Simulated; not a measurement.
# Bi3F: from a guess to a relaxed structure

Aim: relax a trial structure of Bi3F and see where it ends.

Computed with an electronic-structure code (DFT PBE, scalar-relativistic, plane waves, PAW, unless a step's input says otherwise).

**1. The structure to begin with**

Symmetry: Cmmm, No. 65, orthorhombic system. The conventional cell has a = 3.808 Å, b = 5.204 Å, c = 10.543 Å, α = 90.00°, β = 90.00°, γ = 90.00°. Bi (site symmetry mm2) is surrounded by 10 Bi at 3.19 to 3.81 Å and 4 F at 3.31 to 3.76 Å. Bi (site symmetry mmm) has 14 Bi at 3.19 to 3.81 Å in its first shell of neighbours. F (site symmetry mmm) has 4 F at 3.22 Å and 4 Bi at 3.31 Å in its first shell of neighbours.

As a file:

```
CELL_PARAMETERS angstrom
1.90404 -2.60190 0.00000
1.90404 2.60190 0.00000
0.00000 0.00000 10.54309
ATOMIC_POSITIONS crystal
Bi 0.50000 0.50000 0.74271
Bi 0.00000 0.00000 0.50000
Bi 0.50000 0.50000 0.25729
F 0.00000 0.00000 0.00000
```

Recipe of the guess: species swapped into a database cell of ZnFe3 (Cmmm, No. 65), with F on the Zn sites and Bi on the Fe sites. Its size is a rough estimate.

**2. A first look at the guess**

File input.yaml:

```yaml
crystal:
  lattice:
    - [1.90403805, -2.60190455, 0.0]
    - [1.90403805, 2.60190455, 0.0]
    - [0.0, 0.0, 10.54308803]
  atoms:
    - { symbol: Bi, position: [0.5, 0.5, 0.74271399] }
    - { symbol: Bi, position: [0.0, 0.0, 0.5] }
    - { symbol: Bi, position: [0.5, 0.5, 0.25728601] }
    - { symbol: F, position: [0.0, 0.0, 0.0] }
basis:
  ecutwfc: 420
kpoints:
  mp_grid: { grid: [6, 6, 2] }
hamiltonian:
  xc: pbe
scf:
  occupations: { method: gaussian, width: 0.1 }
  lower_state_search: "off"
output:
  forces: true
  stress: true
  eigenvalues: true
```

The run is started by

```sh
$ dft run input.yaml --threads 1 --pin off --max-ram 2560MiB --backend cpu --events-out ev --progress --plain --runs-dir out
```

Log, cut to the lines that bear on the results:

```text
[...]
SCF converged after 7 iterations
Free energy (F): -37995.658325 eV
[...]
E sigma→0 (E₀):  -37995.651658 eV
Entropy (-TS):   -0.013333 eV (-3.333 meV/atom)
Fermi energy:    9.865692 eV
[...]
--- Forces (eV/Å), atoms counted from 1 ---
  atom   1  Bi    -0.00000000    -0.00000000     2.20932025
  atom   2  Bi     0.00000000    -0.00000000     0.00000000
  atom   3  Bi     0.00000000     0.00000000    -2.20932025
  atom   4  F      0.00000000     0.00000000     0.00000000
[...]
--- Stress (GPa, compression-positive) ---
        8.005033      -0.000000      -0.000000
       -0.000000      10.227875      -0.000000
       -0.000000      -0.000000      -1.437195
  P = ⅓ Tr σ = 5.5986 GPa (55.986 kbar)
--- Band table (eV; the first three rows and the last of 26) ---
[...]
```

Wall time 3.6 s (1 thread of AMD EPYC 7B13 (Zen 3), shared host); peak memory 0.43 GiB.

The probe gives pressure 5.6 GPa, largest force 2.21 eV/Å, gap on this mesh none (metal). A guess like this is first relaxed loosely on the coarse mesh.

**3. Rough relaxation on the coarse mesh**

input.yaml: that of step 2 with these lines changed.

```diff
@@ -23 +23,6 @@
   eigenvalues: true
+relax:
+  adjacent_minimum: "off"
+  f_tol: 0.04
+  max_steps: 70
+  cell: { stress_tol: 0.4 }
```

The run is started by

```sh
$ dft run input.yaml --threads 1 --pin off --max-ram 2560MiB --backend cpu --events-out ev --progress --plain --runs-dir out
```

Log:

```text
Warning: RAYON_NUM_THREADS=1 ignored (pool sized by the plan → 1); use --threads N
Engine: dft, x86_64-unknown-linux-gnu
Pseudopotentials: kind: paw
Pseudopotential: Bi, paw, valence charge 15, recommended cutoff 420 eV (normal), Bi.paw
Pseudopotential: F, paw, valence charge 7, recommended cutoff 420 eV (normal), F.paw
Functional definition: PBE
  parameter kappa = 0.804
  parameter beta = 0.06672455060314922
  exchange = pbe_x(kappa = kappa, mu = beta*pi^2/3)
  correlation = pbe_c(beta = beta)
Crystal: 4 atoms, lattice volume = 104.464 Å³
Basis set: ecut = 420 eV, 2101 PW (Γ), exchange–correlation on 48×48×144 points (8 copies of the dense FFT grid, shifted against one another)
Bands: 32, of which v1, the nominal top of the filled ones, is band 26 counted from 1 (25 counted from 0)
Symmetry: 8 space group operations
Space group: Cmmm (ITA 65), of the structure as read, at distance tolerance 4.7e-5 Å
k-points: 26 of 72
Non-local potential: Bi, projectors of the file, l = 0: 2, l = 1: 2, l = 2: 2, l = 3: 2
Non-local potential: F, projectors of the file, l = 0: 2, l = 1: 2, l = 2: 1
PAW form: soft (Blöchl's): semilocal exchange-correlation on the pseudo side does not see the compensation charge
PAW one-centre angular grid: Bi, 590 points (default); XC on 64 Gauss nodes
PAW one-centre angular grid: F, 110 points (default); XC on 64 Gauss nodes
Initial density: superposition of atomic densities (neutral atoms: chi_scale 0, normalization atom), corrected by the library's trained network
Initial wavefunctions: pseudopotential atomic-orbital guess
Functional: x = pbe(κ = 0.804, μ = 0.2195149727645171), c = pbe(β = 0.06672455060314922)
SCF iter   1: F=—  HF=-37995.666269 eV  |F-HF|=—  |Δ(HF+E_count)|=         —  Δρ=4.59e-3  dr2=5.91e-2  ethr=1.77e-3  ⟨swp⟩=8.4  Hψ=4115  notcnv=0
preconditioner: auto → LDOS  [metal: Δε(μ)=0.089 eV  Ē_g=19.177 eV  σ=0.100 eV  W_gap=0.42  n_scr=30 (ndim 8)  ℏωp=26.2 eV  f_vac=0.050  D(μ)=2.80/eV (n_scr^D=18)  β→1.0]
SCF iter   2: F=—  HF=-37995.660078 eV  |F-HF|=—  |Δ(HF+E_count)|=   6.19e-3  Δρ=2.26e-3  dr2=5.83e-3  ethr=1.14e-4  ⟨swp⟩=2.7  Hψ=1769  notcnv=0  defer=7
SCF iter   3: F=—  HF=-37995.658952 eV  |F-HF|=—  |Δ(HF+E_count)|=   1.13e-3  Δρ=1.24e-3  dr2=3.48e-3  ethr=1.12e-5  ⟨swp⟩=2.0  Hψ=1516  notcnv=0  defer=7
SCF iter   4: F=—  HF=-37995.658336 eV  |F-HF|=—  |Δ(HF+E_count)|=   6.17e-4  Δρ=3.61e-4  dr2=3.24e-4  ethr=6.70e-6  ⟨swp⟩=2.5  Hψ=1482  notcnv=0  defer=7
SCF iter   5: F=—  HF=-37995.658283 eV  |F-HF|=—  |Δ(HF+E_count)|=   5.24e-5  Δρ=6.62e-5  dr2=7.57e-6  ethr=6.22e-7  ⟨swp⟩=2.7  Hψ=1479  notcnv=0  defer=7
SCF iter   6: F=—  HF=-37995.658325 eV  |F-HF|=—  |Δ(HF+E_count)|=   4.14e-5  Δρ=1.07e-5  dr2=1.57e-7  ethr=1.46e-8  ⟨swp⟩=2.6  Hψ=1443  notcnv=0  defer=7
SCF iter   7: F=-37995.658325 eV  HF=-37995.658325 eV  |F-HF|=6.18e-10  |Δ(HF+E_count)|=   4.71e-8  Δρ=1.67e-6  dr2=4.22e-9  ethr=1.92e-10  ⟨swp⟩=9.8  Hψ=4138  notcnv=0
SCF 1 converged in 7 iterations: F = -37995.658325 eV  dr2 = 4.22e-9
relax step   1: F+E_penalty+E_count = -37995.65832464 eV  Δ(F+E_penalty+E_count) = +0.000e0 eV  max|allowed force component| = 2.209e0 eV/Å  Δτ_max = 0.0000 Å  P = +5.599 GPa  Ω = 104.464 Å³  (7 SCF iters, dr2 threshold 1.00e-7 eV, accepted)
Crystal: 4 atoms, lattice volume = 108.101 Å³
Basis set: ecut = 420 eV, 2149 PW (Γ), exchange–correlation on 48×48×144 points (8 copies of the dense FFT grid, shifted against one another)
Initial density: handed on by an earlier stage of this run
Initial wavefunctions: those handed on with the density
iter 1 solved again at ethr=2.91e-3 eV; its pass at ethr=3.10e-3 eV (dr2=1.51e0 eV) is discarded
SCF iter   1: F=—  HF=-37996.706668 eV  |F-HF|=—  |Δ(HF+E_count)|=         —  Δρ=1.68e-2  dr2=1.51e0  ethr=2.91e-3  ⟨swp⟩=1.0  Hψ=4753  notcnv=0
preconditioner: auto → LDOS  [metal: Δε(μ)=0.019 eV  Ē_g=19.078 eV  σ=0.100 eV  W_gap=0.11  n_scr=30 (ndim 8)  ℏωp=25.8 eV  f_vac=0.016  D(μ)=1.95/eV (n_scr^D=6)  β→1.0]
SCF iter   2: F=—  HF=-37996.612295 eV  |F-HF|=—  |Δ(HF+E_count)|=   9.44e-2  Δρ=1.63e-2  dr2=6.65e-1  ethr=2.90e-3  ⟨swp⟩=3.2  Hψ=1657  notcnv=0  defer=1
SCF iter   3: F=—  HF=-37996.528035 eV  |F-HF|=—  |Δ(HF+E_count)|=   8.43e-2  Δρ=1.84e-3  dr2=1.87e-2  ethr=1.28e-3  ⟨swp⟩=3.0  Hψ=1765  notcnv=0  defer=25
SCF iter   4: F=—  HF=-37996.526769 eV  |F-HF|=—  |Δ(HF+E_count)|=   1.27e-3  Δρ=3.94e-4  dr2=1.65e-4  ethr=3.60e-5  ⟨swp⟩=1.7  Hψ=856  notcnv=0  defer=25
SCF iter   5: F=—  HF=-37996.526816 eV  |F-HF|=—  |Δ(HF+E_count)|=   4.63e-5  Δρ=1.83e-4  dr2=4.67e-5  ethr=3.18e-7  ⟨swp⟩=2.6  Hψ=1551  notcnv=0  defer=25
SCF iter   6: F=—  HF=-37996.526821 eV  |F-HF|=—  |Δ(HF+E_count)|=   4.83e-6  Δρ=1.08e-4  dr2=8.58e-6  ethr=8.97e-8  ⟨swp⟩=2.0  Hψ=1441  notcnv=0  defer=25
SCF iter   7: F=-37996.526820 eV  HF=-37996.526820 eV  |F-HF|=1.70e-7  |Δ(HF+E_count)|=   4.64e-7  Δρ=1.30e-5  dr2=3.27e-7  ethr=7.69e-10  ⟨swp⟩=8.7  Hψ=4314  notcnv=0
SCF 2 converged in 7 iterations: F = -37996.526820 eV  dr2 = 3.27e-7
relax step   2: F+E_penalty+E_count = -37996.52682000 eV  Δ(F+E_penalty+E_count) = -8.685e-1 eV  max|allowed force component| = 1.309e0 eV/Å  Δτ_max = 0.1982 Å  P = -0.150 GPa  Ω = 108.101 Å³  energy of the carried Pulay correction = -3.361e-3 eV  (7 SCF iters, dr2 threshold 4.00e-7 eV, accepted)
Crystal: 4 atoms, lattice volume = 104.994 Å³
Basis set: ecut = 420 eV, 2075 PW (Γ), exchange–correlation on 48×48×144 points (8 copies of the dense FFT grid, shifted against one another)
iter 1 solved again at ethr=3.46e-4 eV; its pass at ethr=3.10e-3 eV (dr2=1.80e-1 eV) is discarded
SCF iter   1: F=—  HF=-37997.094406 eV  |F-HF|=—  |Δ(HF+E_count)|=         —  Δρ=1.08e-2  dr2=1.80e-1  ethr=3.46e-4  ⟨swp⟩=1.0  Hψ=4963  notcnv=0
preconditioner: auto → Resta (q_TF=auto, 2.427 Å⁻¹)  ε∞=2.9  [insulator: Δε(μ)=0.129 eV  Ē_g=19.098 eV  σ=0.100 eV  W_gap=0.63  n_scr=32 (ndim 8)  ℏωp=26.1 eV  f_vac=0.000  D(μ)=1.29/eV (n_scr^D=4)  ε∞_Penn≈2.9]
SCF iter   2: F=—  HF=-37997.060079 eV  |F-HF|=—  |Δ(HF+E_count)|=   3.43e-2  Δρ=4.65e-3  dr2=5.62e-2  ethr=3.46e-4  ⟨swp⟩=2.1  Hψ=1037  notcnv=0
SCF iter   3: F=—  HF=-37997.047104 eV  |F-HF|=—  |Δ(HF+E_count)|=   1.30e-2  Δρ=2.10e-3  dr2=8.30e-3  ethr=1.08e-4  ⟨swp⟩=1.9  Hψ=907  notcnv=0
SCF iter   4: F=—  HF=-37997.045520 eV  |F-HF|=—  |Δ(HF+E_count)|=   1.58e-3  Δρ=4.65e-4  dr2=2.82e-4  ethr=1.60e-5  ⟨swp⟩=2.5  Hψ=1670  notcnv=0
SCF iter   5: F=—  HF=-37997.045586 eV  |F-HF|=—  |Δ(HF+E_count)|=   6.59e-5  Δρ=9.80e-5  dr2=1.31e-5  ethr=5.43e-7  ⟨swp⟩=2.0  Hψ=1087  notcnv=0
SCF iter   6: F=—  HF=-37997.045595 eV  |F-HF|=—  |Δ(HF+E_count)|=   8.89e-6  Δρ=2.13e-5  dr2=5.18e-7  ethr=2.52e-8  ⟨swp⟩=2.8  Hψ=1522  notcnv=0
SCF iter   7: F=-37997.045595 eV  HF=-37997.045595 eV  |F-HF|=1.89e-8  |Δ(HF+E_count)|=   8.62e-7  Δρ=4.46e-6  dr2=2.70e-8  ethr=7.69e-10  ⟨swp⟩=8.9  Hψ=4004  notcnv=0
SCF 3 converged in 7 iterations: F = -37997.045595 eV  dr2 = 2.70e-8
relax step   3: F+E_penalty+E_count = -37997.04559550 eV  Δ(F+E_penalty+E_count) = -5.188e-1 eV  max|allowed force component| = 6.430e-1 eV/Å  Δτ_max = 0.1950 Å  P = -0.530 GPa  Ω = 104.994 Å³  energy of the carried Pulay correction = -4.976e-4 eV  (7 SCF iters, dr2 threshold 4.00e-7 eV, accepted)
[... from here on, the SCF cycles and remarks between the steps are left out ...]
relax step   4: F+E_penalty+E_count = -37997.18351232 eV  Δ(F+E_penalty+E_count) = -1.379e-1 eV  max|allowed force component| = 3.426e-1 eV/Å  Δτ_max = 0.1950 Å  P = +1.518 GPa  Ω = 100.770 Å³  energy of the carried Pulay correction = +3.535e-3 eV  (8 SCF iters, dr2 threshold 4.00e-7 eV, accepted)
relax step   5: F+E_penalty+E_count = -37997.22024657 eV  Δ(F+E_penalty+E_count) = -3.673e-2 eV  max|allowed force component| = 1.212e-1 eV/Å  Δτ_max = 0.0561 Å  P = +0.027 GPa  Ω = 102.938 Å³  energy of the carried Pulay correction = +1.444e-3 eV  (7 SCF iters, dr2 threshold 4.00e-7 eV, accepted)
relax step   6: F+E_penalty+E_count = -37997.26647345 eV  Δ(F+E_penalty+E_count) = -4.623e-2 eV  max|allowed force component| = 2.481e-2 eV/Å  Δτ_max = 0.0228 Å  P = -0.326 GPa  Ω = 103.396 Å³  energy of the carried Pulay correction = +1.009e-3 eV  (7 SCF iters, dr2 threshold 4.00e-7 eV, accepted)
relax step   7: F+E_penalty+E_count = -37997.30606227 eV  Δ(F+E_penalty+E_count) = -3.959e-2 eV  max|allowed force component| = 1.095e-1 eV/Å  Δτ_max = 0.0238 Å  P = -0.857 GPa  Ω = 104.508 Å³  energy of the carried Pulay correction = -4.213e-5 eV  (7 SCF iters, dr2 threshold 4.00e-7 eV, accepted)
relax step   8: F+E_penalty+E_count = -37997.33633070 eV  Δ(F+E_penalty+E_count) = -3.027e-2 eV  max|allowed force component| = 6.147e-2 eV/Å  Δτ_max = 0.0212 Å  P = -0.318 GPa  Ω = 103.744 Å³  energy of the carried Pulay correction = +6.791e-4 eV  (7 SCF iters, dr2 threshold 4.00e-7 eV, accepted)
relax step   9: F+E_penalty+E_count = -37997.32166385 eV  Δ(F+E_penalty+E_count) = +1.467e-2 eV  max|allowed force component| = 6.342e-2 eV/Å  Δτ_max = 0.0363 Å  P = +0.626 GPa  Ω = 102.845 Å³  energy of the carried Pulay correction = +1.533e-3 eV  (7 SCF iters, dr2 threshold 4.00e-7 eV, rejected (line search))
relax step  10: F+E_penalty+E_count = -37997.34630741 eV  Δ(F+E_penalty+E_count) = -9.977e-3 eV  max|allowed force component| = 8.756e-3 eV/Å  Δτ_max = 0.0177 Å  P = -0.148 GPa  Ω = 103.552 Å³  energy of the carried Pulay correction = +8.604e-4 eV  (9 SCF iters, accepted)
relax step  11: F+E_penalty+E_count = -37997.38321728 eV  Δ(F+E_penalty+E_count) = -3.691e-2 eV  max|allowed force component| = 7.564e-3 eV/Å  Δτ_max = 0.0000 Å  P = +0.329 GPa  Ω = 103.552 Å³  stress off target by 1.28e0 GPa  SCF on the basis re-selected at this cell (its energy is not comparable with the rows above)  (7 SCF iters)
relax step  12: F+E_penalty+E_count = -37997.39328608 eV  Δ(F+E_penalty+E_count) = -1.007e-2 eV  max|allowed force component| = 1.502e-2 eV/Å  Δτ_max = 0.0085 Å  P = +0.087 GPa  Ω = 104.393 Å³  energy of the carried Pulay correction = -8.534e-4 eV  (7 SCF iters, dr2 threshold 4.00e-7 eV, accepted)
relax step  13: F+E_penalty+E_count = -37997.39436156 eV  Δ(F+E_penalty+E_count) = -1.075e-3 eV  max|allowed force component| = 1.487e-2 eV/Å  Δτ_max = 0.0000 Å  P = +0.103 GPa  Ω = 104.393 Å³  stress off target by 4.46e-1 GPa  SCF on the basis re-selected at this cell (its energy is not comparable with the rows above)  (5 SCF iters)
relax step  14: F+E_penalty+E_count = -37997.39431413 eV  Δ(F+E_penalty+E_count) = +4.743e-5 eV  max|allowed force component| = 3.184e-2 eV/Å  Δτ_max = 0.0050 Å  P = +0.196 GPa  Ω = 104.627 Å³  energy of the carried Pulay correction = -2.801e-4 eV  (6 SCF iters, dr2 threshold 4.00e-7 eV, accepted)
relax step  15: F+E_penalty+E_count = -37997.39569425 eV  Δ(F+E_penalty+E_count) = -1.380e-3 eV  max|allowed force component| = 1.686e-3 eV/Å  Δτ_max = 0.0047 Å  P = +0.033 GPa  Ω = 104.731 Å³  energy of the carried Pulay correction = -3.484e-4 eV  (6 SCF iters, dr2 threshold 4.00e-7 eV, accepted)
iter 1 solved again at ethr=4.08e-8 eV; its pass at ethr=3.10e-3 eV (dr2=2.12e-5 eV) is discarded
SCF iter   1: F=—  HF=-37997.396106 eV  |F-HF|=—  |Δ(HF+E_count)|=         —  Δρ=7.76e-5  dr2=6.73e-7  ethr=4.08e-8  ⟨swp⟩=3.9  Hψ=6439  notcnv=0
preconditioner: auto → Kerker (q_TF=auto, 2.428 Å⁻¹)  [metal: Δε(μ)=0.068 eV  Ē_g=19.208 eV  σ=0.100 eV  W_gap=0.37  n_scr=28 (ndim 8)  ℏωp=26.2 eV  f_vac=0.009  D(μ)=1.67/eV (n_scr^D=4)]
SCF iter   2: F=—  HF=-37997.396158 eV  |F-HF|=—  |Δ(HF+E_count)|=   5.17e-5  Δρ=3.95e-5  dr2=2.76e-7  ethr=1.29e-9  ⟨swp⟩=2.0  Hψ=1015  notcnv=0
SCF iter   3: F=—  HF=-37997.396172 eV  |F-HF|=—  |Δ(HF+E_count)|=   1.40e-5  Δρ=1.19e-5  dr2=2.07e-7  ethr=5.30e-10  ⟨swp⟩=2.0  Hψ=1119  notcnv=0
SCF iter   4: F=—  HF=-37997.396172 eV  |F-HF|=—  |Δ(HF+E_count)|=   3.32e-8  Δρ=5.13e-6  dr2=6.42e-8  ethr=3.98e-10  ⟨swp⟩=2.0  Hψ=910  notcnv=0
SCF iter   5: F=—  HF=-37997.396172 eV  |F-HF|=—  |Δ(HF+E_count)|=   1.89e-7  Δρ=1.25e-6  dr2=5.07e-9  ethr=1.24e-10  ⟨swp⟩=2.0  Hψ=1041  notcnv=0
SCF iter   6: F=-37997.396172 eV  HF=-37997.396172 eV  |F-HF|=2.62e-10  |Δ(HF+E_count)|=  1.75e-10  Δρ=3.48e-7  dr2=5.38e-10  ethr=4.92e-12  ⟨swp⟩=5.6  Hψ=2911  notcnv=0
SCF 16 converged in 6 iterations: F = -37997.396172 eV  dr2 = 5.38e-10
relax step  16: F+E_penalty+E_count = -37997.39617203 eV  Δ(F+E_penalty+E_count) = -4.778e-4 eV  max|allowed force component| = 1.553e-3 eV/Å  Δτ_max = 0.0000 Å  P = +0.035 GPa  Ω = 104.731 Å³  stress off target by 6.81e-2 GPa  SCF on the basis re-selected at this cell (its energy is not comparable with the rows above)  (6 SCF iters)
basis re-selected at this cell: Δ(F+E_penalty+E_count) = -4.778e-4 eV, ΔP = +0.002 GPa vs the last step (what re-selecting the basis moved, of the pressure what is left beyond the Pulay correction that the steps carried, after the strain that the cell walked since its last selection, with what the two solves' SCF thresholds leave and, on support functions, any second-order correction that the steps lacked; it is no measure of the basis error at this ecutwfc). This SCF's stress stands 6.81e-2 GPa from its target on what of the cell is left free (relax.cell.stress_tol is 4.00e-1 GPa) and its largest allowed force component is 1.55e-3 eV/Å (relax.f_tol is 4.00e-2 eV/Å): within both
SCF converged after 6 iterations
Free energy (F): -37997.396172 eV
Harris-Foulkes:  -37997.396172 eV  (|F-HF|=2.62e-10)
Internal energy: -37997.387809 eV  (E = F + TS)
E sigma→0 (E₀):  -37997.391990 eV
Entropy (-TS):   -0.008363 eV (-2.091 meV/atom)
Fermi energy:    10.847187 eV
--- Per-component energies (eV) ---
  E_band       = -292.535263
  E_kinetic    = 1110.070143
  E_local      = -4799.060047  (includes V_loc(G=0)·N_el)
  E_nonlocal   = 1754.206858
  E_hartree    = 1550.187486
  E_xc         = -533.938462
  E_vxc        = -535.113037  (∫ρ·V_xc dr)
  E_paw        = -32188.663679  (= ΣΔE_a)
  E_vpaw       = -923.014744  (= ΣTr[D̂ρ^β])
  E_aug_tail   = 0.000696  (compensation charges beyond the density's cutoff)
  E_ewald      = -4890.190805
  E_smearing   = -0.008363  (= −TS)
  E_closure    = -0.000000  (closes the sum)
  Σ components = -37997.396172   (vs F -37997.396172, Δ=0.00e0)
--- Forces (eV/Å), atoms counted from 1 ---
  atom   1  Bi     0.00000000     0.00000000     0.00155302
  atom   2  Bi     0.00000000     0.00000000     0.00000000
  atom   3  Bi    -0.00000000    -0.00000000    -0.00155302
  atom   4  F      0.00000000     0.00000000     0.00000000
  max |Σ_I F_I| component: 1.97e-31 eV/Å
--- Stress (GPa, compression-positive) ---
        0.000629       0.000000       0.000000
        0.000000       0.068107      -0.000000
        0.000000      -0.000000       0.035521
  P = ⅓ Tr σ = 0.0348 GPa (0.348 kbar)
--- Band table (eV; the first three rows and the last of 26) ---
  k-point 0: bands = ["-12.6311", "-12.5694", "-12.5480", "-12.4785", "-12.4741", "-12.4701", "-12.4693", "-12.4655", "-12.4209", "-12.4203", "-12.3253", "-12.3121", "-12.3009", "-12.2119", "-12.2063", "-12.1169", "-2.6192", "-1.8586", "-0.5468", "5.1530", "6.3993", "6.9214", "8.0535", "9.2641", "14.3967", "14.4246", "14.7349", "15.3467", "15.3544", "15.6295", "16.7894", "18.0380"]
  k-point 1: bands = ["-12.6256", "-12.5730", "-12.5456", "-12.4842", "-12.4830", "-12.4698", "-12.4696", "-12.4607", "-12.4227", "-12.4184", "-12.3252", "-12.3049", "-12.3009", "-12.2119", "-12.2067", "-12.1185", "-2.6888", "-1.6520", "-0.7291", "5.8685", "6.3997", "6.5073", "6.9215", "11.1919", "12.6118", "14.2803", "14.7674", "15.2342", "15.6711", "15.7127", "16.5616", "18.7554"]
  k-point 2: bands = ["-12.6429", "-12.5458", "-12.5407", "-12.4897", "-12.4872", "-12.4797", "-12.4565", "-12.4388", "-12.4280", "-12.4260", "-12.3128", "-12.2871", "-12.2702", "-12.2257", "-12.2151", "-12.0433", "-2.1876", "-1.4339", "-0.2366", "5.4340", "6.0770", "6.8435", "8.0373", "9.7558", "11.6054", "12.5377", "13.0023", "14.2936", "14.3309", "14.5037", "14.6116", "18.4890"]
  k-point 25: bands = ["-12.5963", "-12.5892", "-12.5491", "-12.4991", "-12.4925", "-12.4803", "-12.4750", "-12.4104", "-12.3654", "-12.3355", "-12.3354", "-12.2711", "-12.2205", "-12.1893", "-12.1648", "-11.9885", "-0.4217", "0.5170", "1.3142", "5.2937", "5.6448", "6.2123", "6.2472", "7.5400", "7.7360", "8.7733", "11.8265", "12.8405", "13.1566", "13.9870", "14.3331", "14.6800"]
--- Relaxed structure (13 steps of the walk, 12 accepted, 3 SCFs on fresh bases) ---
  F+E_penalty+E_count = -37997.39617203 eV   max|allowed force component| = 1.553e-3 eV/Å   (the final SCF, on the basis selected at the relaxed cell)
  cell:  # Å, volume = 104.7310 Å³
    - [1.7260216111368933, -3.044739212939766, 1.5683791877364917e-17]
    - [1.7260216111368933, 3.044739212939766, 1.5683791877365046e-17]
    - [8.684469220941145e-17, 2.5868503063886015e-31, 9.964350299542689]
  atoms:
    - { symbol: Bi, position: [0.49999999999999994, 0.49999999999999994, 0.7932196746863887] }
    - { symbol: Bi, position: [0.0, 0.0, 0.49999999999999994] }
    - { symbol: Bi, position: [0.49999999999999994, 0.49999999999999994, 0.20678032531361148] }
    - { symbol: F, position: [-2.279071821079116e-34, -2.234390554313844e-34, -6.58146255078478e-19] }
```

It took 60 s on 1 thread of AMD EPYC 7B13 (Zen 3), shared host; peak memory 0.47 GiB.

Step by step:

| step | E - E(step 1) (eV/cell) | largest force component (eV/Å) | pressure (GPa) | volume (Å³) |
| --- | --- | --- | --- | --- |
| 1 | 0.0000 | 2.2093 | 5.60 | 104.46 |
| 2 | -0.8685 | 1.3089 | -0.15 | 108.10 |
| 3 | -1.3873 | 0.6430 | -0.53 | 104.99 |
| 4 | -1.5252 | 0.3426 | 1.52 | 100.77 |
| 5 | -1.5619 | 0.1212 | 0.03 | 102.94 |
| 6 | -1.6081 | 0.0248 | -0.33 | 103.40 |
| 7 | -1.6477 | 0.1095 | -0.86 | 104.51 |
| 8 | -1.6780 | 0.0615 | -0.32 | 103.74 |
| 9 | -1.6633 | 0.0634 | 0.63 | 102.85 |
| 10 | -1.6880 | 0.0088 | -0.15 | 103.55 |
| 11 | -1.7249 | 0.0076 | 0.33 | 103.55 |
| 12 | -1.7350 | 0.0150 | 0.09 | 104.39 |
| 13 | -1.7360 | 0.0149 | 0.10 | 104.39 |
| 14 | -1.7360 | 0.0318 | 0.20 | 104.63 |
| 15 | -1.7374 | 0.0017 | 0.03 | 104.73 |
| 16 | -1.7378 | 0.0016 | 0.03 | 104.73 |

Step 1 is the start. Steps 11, 13, 16 each repeat the geometry before them on a plane-wave basis chosen anew, so the energy can jump there without any move. Step 9 was tried and not accepted.

Lengths and angles in the start's conventional setting:

|  | before | after | change |
| --- | --- | --- | --- |
| a (Å) | 3.808 | 3.452 | -9.3 % |
| b (Å) | 5.204 | 6.089 | +17.0 % |
| c (Å) | 10.543 | 9.964 | -5.5 % |
| volume (Å³/atom) | 26.12 | 26.18 | +0.3 % |
| shortest distance (Å) | 3.190 | 2.688 | -15.7 % |
| space group (0.01 Å) | Cmmm | Cmmm | same |

Forces and stress were held to the start's 8 operations: a distortion of lower symmetry was not tested.

[end of part 1 of 2]
